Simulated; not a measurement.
# Sn²⁺ in [Kr] 4d10 5s2: an all-electron calculation

Wanted: eigenvalues, radial structure and energy terms of the tin ion Sn2+.

Program: a radial shooting solver on a logarithmic mesh, Libxc functionals. Level of theory: non-relativistic Kohn-Sham, B86b exchange with PBE correlation, spin-polarised, spherical densities, point nucleus. These are calculated values, not measurements, unless marked.

### Step 1. The system

```
element       : tin (Z = 50)
charge        : +2
electrons     : 48
configuration : [Kr] 4d10 5s2
```

The outer shells:

Sn²⁺
```
[Kr] core
4d [↑↓][↑↓][↑↓][↑↓][↑↓]
5s [↑↓]
```

### Step 2. The run

Input:

```text
Z 50
configuration [Kr] 4d10 5s2
relativity non-relativistic
functional b86_mgc,pbe
spin polarised
nucleus point
```

**Question.** What will this run give?

As calculated:

```
                        quantity                   value
                    total energy     -6024.75378 hartree
exchange-correlation share of it                  2.67 %
                            −T/E                  0.9996
          highest occupied level          5s, -25.091 eV
    most extended occupied level  5s up, <r> = 2.29 bohr
 radius at density 0.001 e/bohr³               3.76 bohr
    maxima of the radial density                       4
         ionisation energy, NIST        30.506 (exp.) eV
```

The radial density shows 4 maxima for 5 occupied principal shells; where shells overlap, one shows as a shoulder or not at all. −T/E = 0.9996, near the virial value of 1. Minus the highest eigenvalue, 25.091 eV, is 82 % of the tabulated ionisation energy (30.506 eV); the potential of a semilocal functional falls off too fast, so its top eigenvalue is too shallow. Relativity is left out here, which matters for elements this heavy.

**Sources of the measured values.**

NIST reports: ionisation energy of Sn²⁺ 30.506 eV.

The run behind this needed 0.16 s of wall time on one thread (processor not recorded).
